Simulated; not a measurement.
# H4InOSSi radical: a spread of methods and bases, part 2 of 2

Gaussian basis; the settings change from run to run. Earlier steps stand in the parts before.

## (6) PBEsol/def2-mTZVP

This run has charge +1, multiplicity 1, atoms shaken by 0.15 Å, a point charge of -1.00 e beside it, D3(BJ) dispersion, the search for lower states set to off.

Input file in.yaml:

```yaml
crystal:
  periodic: [false, false, false]
  atoms:
    - {symbol: Si, position_ang: [0.450469, 1.016232, 0.145994]}
    - {symbol: O, position_ang: [1.545776, -0.680324, -0.279152]}
    - {symbol: In, position_ang: [0.802743, -2.067934, -1.016297]}
    - {symbol: S, position_ang: [-1.979465, -0.588168, -0.725903]}
    - {symbol: H, position_ang: [0.623285, 1.101361, 1.992704]}
    - {symbol: H, position_ang: [-0.800850, 0.394268, 0.088518]}
    - {symbol: H, position_ang: [1.171100, 2.518971, -0.624272]}
    - {symbol: H, position_ang: [-1.906570, -1.146523, 0.628214]}
basis:
  gaussian: {orbitals: def2-mTZVP, point_charges: [{charge: -1.00, position_ang: [5.495, -0.710, -0.776]}]}
total_charge: 1
hamiltonian: {xc: {name: PBEsol}, dispersion: d3bj}
scf: {lower_state_search: off}
```

On the command line:

```
$ dft run in.yaml --threads 2 --pin off --events-out ev --progress --plain --max-ram 22528MiB --backend cpu
```

The log of the run:

```text
Functional definition: PBEsol
  name "PBEsol"
  cite "Perdew et al., Phys. Rev. Lett. 100, 136406 (2008) doi:10.1103/PhysRevLett.100.136406"
  cite "Perdew, Burke & Ernzerhof, Phys. Rev. Lett. 77, 3865 (1996) doi:10.1103/PhysRevLett.77.3865"
  parent pbesol
  exchange = pbesol_x
  correlation = pbesol_c
these checks for a lower state are left out or cut short: stability, starts, cluster_reference, orbital_swaps, neighbouring_geometries, increment
1132 factors; their error is unknown
mean field evaluation 1: about -25906.6329 eV, gradient 1.1e2 eV
mean field evaluation 2: about -25655.6380 eV, gradient 2.4e2 eV
mean field evaluation 4: about -25784.7822 eV, gradient 1.9e2 eV
mean field evaluation 8: about -25932.0907 eV, gradient 2.0e1 eV
mean field evaluation 16: about -25934.7100 eV, gradient 8.3e-1 eV
mean field -25934.71338894 eV, -953.0831378635 hartree, gradient 4.0e-6 eV, S^2 0.000000; 0 other end points of the search recorded, 0 dependent functions left out
reference -25934.71344237 eV, -953.0831398268 hartree; 31, 31 occupied and 85, 85 virtual orbitals, 1132 factors
Total energy: -25934.83479933 eV, -953.0875996130 hartree
Checks for a lower state left out: stability, starts, cluster_reference, orbital_swaps, neighbouring_geometries, increment
```

Wall time 2.1 s (2 threads of AMD EPYC 7R13, shared host).

## (7) SPW92/STO-3G

Input file in.yaml:

```yaml
crystal:
  periodic: [false, false, false]
  atoms:
    - {symbol: Si, position_ang: [0.721830, 0.833119, 0.276501]}
    - {symbol: O, position_ang: [1.503516, -0.479707, -0.169996]}
    - {symbol: In, position_ang: [0.808148, -2.272008, -1.057769]}
    - {symbol: S, position_ang: [-1.928525, -0.732734, -0.750072]}
    - {symbol: H, position_ang: [0.663608, 1.077900, 1.745752]}
    - {symbol: H, position_ang: [-0.826828, 0.573840, -0.144201]}
    - {symbol: H, position_ang: [1.096749, 2.083032, -0.442411]}
    - {symbol: H, position_ang: [-2.038498, -1.083452, 0.542205]}
basis:
  gaussian: {orbitals: STO-3G}
magnetization: {spin_polarized: true, initial_magnetization: 1}
hamiltonian: {xc: {name: SPW92}}
```

Same command.

The log of the run:

```text
Functional definition: SPW92
  name "SPW92"
  cite "Dirac, Proc. Camb. Phil. Soc. 26, 376 (1930) doi:10.1017/S0305004100016108"
  cite "Slater, Phys. Rev. 81, 385 (1951) doi:10.1103/PhysRev.81.385"
  cite "Perdew & Wang, Phys. Rev. B 45, 13244 (1992) doi:10.1103/PhysRevB.45.13244"
  exchange = slater_x
  correlation = pw_c
688 factors; integrals over basis functions are off by at most 3.7e-5 eV
mean field evaluation 1: about -175022.5602 eV, gradient 2.9e1 eV
mean field evaluation 2: about -174917.5968 eV, gradient 8.4e1 eV
mean field evaluation 4: about -175031.7311 eV, gradient 2.0e1 eV
mean field evaluation 8: about -175036.3950 eV, gradient 6.1e-1 eV
mean field evaluation 16: about -175036.3599 eV, gradient 5.0e-4 eV
mean field evaluation 32: about -175034.2850 eV, gradient 2.9e0 eV
mean field -175036.35987165 eV, -6432.4675813773 hartree, gradient 3.3e-5 eV, S^2 0.750909; 4 other end points of the search recorded, 0 dependent functions left out
reference -175036.35989459 eV, -6432.4675822203 hartree; 46, 45 occupied and 8, 9 virtual orbitals, 688 factors
Total energy: -175036.35989459 eV, -6432.4675822203 hartree
```

Run time: 2 s. Hardware: 2 threads of AMD EPYC 7R13, shared host.

⟨S²⟩ 0.751.

## (8) B2PLYP/def2-SVPD

Edit in.yaml of step 7 so:

```diff
@@ -12,4 +12,5 @@
 basis:
-  gaussian: {orbitals: STO-3G}
+  gaussian: {orbitals: def2-SVPD}
 magnetization: {spin_polarized: true, initial_magnetization: 1}
-hamiltonian: {xc: {name: SPW92}}
+hamiltonian: {xc: {name: B2PLYP}}
+output: {forces: true}
```

The command is unchanged.

The log of the run:

```text
Functional definition: B2PLYP
  name "B2PLYP"
  cite "Grimme, J. Chem. Phys. 124, 034108 (2006) doi:10.1063/1.2148954"
  cite "Becke, Phys. Rev. A 38, 3098 (1988) doi:10.1103/PhysRevA.38.3098"
  cite "Lee, Yang & Parr, Phys. Rev. B 37, 785 (1988) doi:10.1103/PhysRevB.37.785"
  parameter a = 0.53
  parameter c = 0.27
  exchange = (1 - a)*b88_x + a*exact_x
  correlation = (1 - c)*lyp_c + c*(mp2_os + mp2_ss)
1440 factors; integrals over basis functions are off by at most 1.3e-3 eV
mean field evaluation 1: about -25965.6591 eV, gradient 3.9e1 eV
mean field evaluation 2: about -25965.7055 eV, gradient 3.8e1 eV
mean field evaluation 4: about -25971.3817 eV, gradient 5.1e0 eV
mean field evaluation 8: about -25971.5580 eV, gradient 3.9e-1 eV
mean field evaluation 16: about -25971.5622 eV, gradient 3.8e-3 eV
mean field -25971.56218421 eV, -954.4373061126 hartree, gradient 3.2e-6 eV, S^2 0.760529; 0 other end points of the search recorded, 0 dependent functions left out
15 core orbitals not correlated: weight in the atoms' cores, before any rotation towards them, 1.000 or more for the frozen orbitals, at most 0.000 for the correlated occupied ones
reference -25971.56236282 eV, -954.4373126763 hartree; 17, 16 occupied and 106, 107 virtual orbitals, 1440 factors
second order -17.95513966 eV of doubles, -0.00000000 eV of singles
the calculation of the forces begins
mean field evaluation 32: about -25971.5622 eV, gradient 3.2e-6 eV
Total energy: -25976.41025052 eV, -954.6154692635 hartree
Atom 0 at     0.721830     0.833119     0.276501 Å, force    -0.681292     1.196686     0.399450 eV/Å
Atom 1 at     1.503516    -0.479707    -0.169996 Å, force     0.746191    -0.803667    -0.230769 eV/Å
Atom 2 at     0.808148    -2.272008    -1.057769 Å, force    -0.038015    -0.402732    -0.188971 eV/Å
Atom 3 at    -1.928525    -0.732734    -0.750072 Å, force    -0.145907    -0.027696    -0.215514 eV/Å
Atom 4 at     0.663608     1.077900     1.745752 Å, force     0.004964     0.002062    -0.005957 eV/Å
Atom 5 at    -0.826828     0.573840    -0.144201 Å, force     0.162409     0.100175     0.055172 eV/Å
Atom 6 at     1.096749     2.083032    -0.442411 Å, force     0.001027    -0.003892     0.005775 eV/Å
Atom 7 at    -2.038498    -1.083452     0.542205 Å, force    -0.049376    -0.060937     0.180816 eV/Å
Dipole moment:    -0.008842    -0.224942     0.024967 e Å
```

It took 27 s on 2 threads of AMD EPYC 7R13, shared host; peak memory 0.9 GiB.

Largest force 1.434 eV/Å, dipole 1.09 D, ⟨S²⟩ 0.761.

## (9) PBE-QIDH/ANO-RCC-VTZP

Edit in.yaml of step 8 so:

```diff
@@ -12,5 +12,5 @@
 basis:
-  gaussian: {orbitals: def2-SVPD}
+  gaussian: {orbitals: ANO-RCC-VTZP}
 magnetization: {spin_polarized: true, initial_magnetization: 1}
-hamiltonian: {xc: {name: B2PLYP}}
+hamiltonian: {xc: {name: PBE-QIDH}}
 output: {forces: true}
```

The command is unchanged.

The log of the run:

```text
Functional definition: PBE-QIDH
  name "PBE-QIDH"
  cite "Brémond, Sancho-García, Pérez-Jiménez & Adamo, J. Chem. Phys. 141, 031101 (2014) doi:10.1063/1.4890314"
  cite "Perdew, Burke & Ernzerhof, Phys. Rev. Lett. 77, 3865 (1996) doi:10.1103/PhysRevLett.77.3865"
  parameter a = 3^(-1/3)
  parameter c = 1/3
  exchange = (1 - a)*pbe_x + a*exact_x
  correlation = (1 - c)*pbe_c + c*(mp2_os + mp2_ss)
1484 factors; integrals over basis functions are off by at most 1.2e-3 eV
mean field evaluation 1: about -180848.9633 eV, gradient 3.7e1 eV
mean field evaluation 2: about -180849.0121 eV, gradient 3.7e1 eV
mean field evaluation 4: about -180854.2598 eV, gradient 3.8e0 eV
mean field evaluation 8: about -180854.3760 eV, gradient 5.4e-1 eV
mean field evaluation 16: about -180854.3841 eV, gradient 1.1e-2 eV
mean field evaluation 32: about -180854.3842 eV, gradient 6.6e-6 eV
mean field -180854.38415765 eV, -6646.2760302891 hartree, gradient 6.6e-6 eV, S^2 0.767083; 0 other end points of the search recorded, 0 dependent functions left out
29 core orbitals not correlated: weight in the atoms' cores, before any rotation towards them, 1.000 or more for the frozen orbitals, at most 0.000 for the correlated occupied ones
reference -180854.38418108 eV, -6646.2760311502 hartree; 17, 16 occupied and 176, 177 virtual orbitals, 1484 factors
second order -31.35099093 eV of doubles, -0.00000000 eV of singles
the calculation of the forces begins
Total energy: -180864.83451139 eV, -6646.6600737056 hartree
Relativity: scalar
Atom 0 at     0.721830     0.833119     0.276501 Å, force    -0.194214     0.133453     0.028109 eV/Å
Atom 1 at     1.503516    -0.479707    -0.169996 Å, force    -0.058362    -0.242655    -0.114515 eV/Å
Atom 2 at     0.808148    -2.272008    -1.057769 Å, force     0.060075     0.243300     0.115422 eV/Å
Atom 3 at    -1.928525    -0.732734    -0.750072 Å, force     0.051702    -0.046376     0.188333 eV/Å
Atom 4 at     0.663608     1.077900     1.745752 Å, force     0.018490    -0.025446    -0.175090 eV/Å
Atom 5 at    -0.826828     0.573840    -0.144201 Å, force     0.136840     0.027585     0.049060 eV/Å
Atom 6 at     1.096749     2.083032    -0.442411 Å, force    -0.036209    -0.149807     0.091421 eV/Å
Atom 7 at    -2.038498    -1.083452     0.542205 Å, force     0.021678     0.059946    -0.182740 eV/Å
Dipole moment:    -0.017929    -0.263074     0.011036 e Å
```

It took 99 s on 2 threads of AMD EPYC 7R13, shared host; peak memory 1.3 GiB.

Largest force 0.276 eV/Å, dipole 1.27 D, ⟨S²⟩ 0.767.

## (10) The runs in one table

```csv
level,charge,multiplicity,geometry,functions,energy (eV),time
SPW92/def2-TZVPP,0,4,"relaxed, point charge",221,-25906.060,13 s
PBE/x2c-TZVPPall,0,2,relaxed,231,-180885.094,10 s
wB97M-V/def2-TZVPP,1,1,relaxed,221,-25989.964,19 s
wB97/def2-mTZVP,-1,1,relaxed,116,-26002.614,25 s
PBEsol/def2-mTZVP,1,1,"shaken, point charge",116,-25934.835,2.1 s
SPW92/STO-3G,0,2,relaxed,54,-175036.360,2 s
B2PLYP/def2-SVPD,0,2,relaxed,138,-25976.410,27 s
PBE-QIDH/ANO-RCC-VTZP,0,2,relaxed,222,-180864.835,99 s
```

## (11) What came out

This closing draws on all 2 parts.

| quantity | value |
| --- | --- |
| runs | 8 |
| quickest | SPW92/STO-3G, 2 s |
| slowest | PBE-QIDH/ANO-RCC-VTZP, 99 s |
| spread of total energies, same state and geometry | 154908.7 eV |
| dipole, same state and geometry | 1.06 to 1.27 D |

Run time spans a factor of 50, from SPW92/STO-3G to PBE-QIDH/ANO-RCC-VTZP. The jobs differ in tasks and options as well as level. Total energies at one charge and spin differ by 154909 eV between levels, so only differences within one level mean anything. Some of these runs are scalar-relativistic and others not, which shifts the totals of all-electron atoms past neon by eV; core potentials, where a basis has them, take the core out of the total altogether. At the PBE0-D4/def2-TZVP geometry and in the same state, runs without warnings or point charges leave forces up to 1.43 eV/Å (B2PLYP/def2-SVPD). At that geometry and state the dipole changes by 19 % between the lowest and highest value.
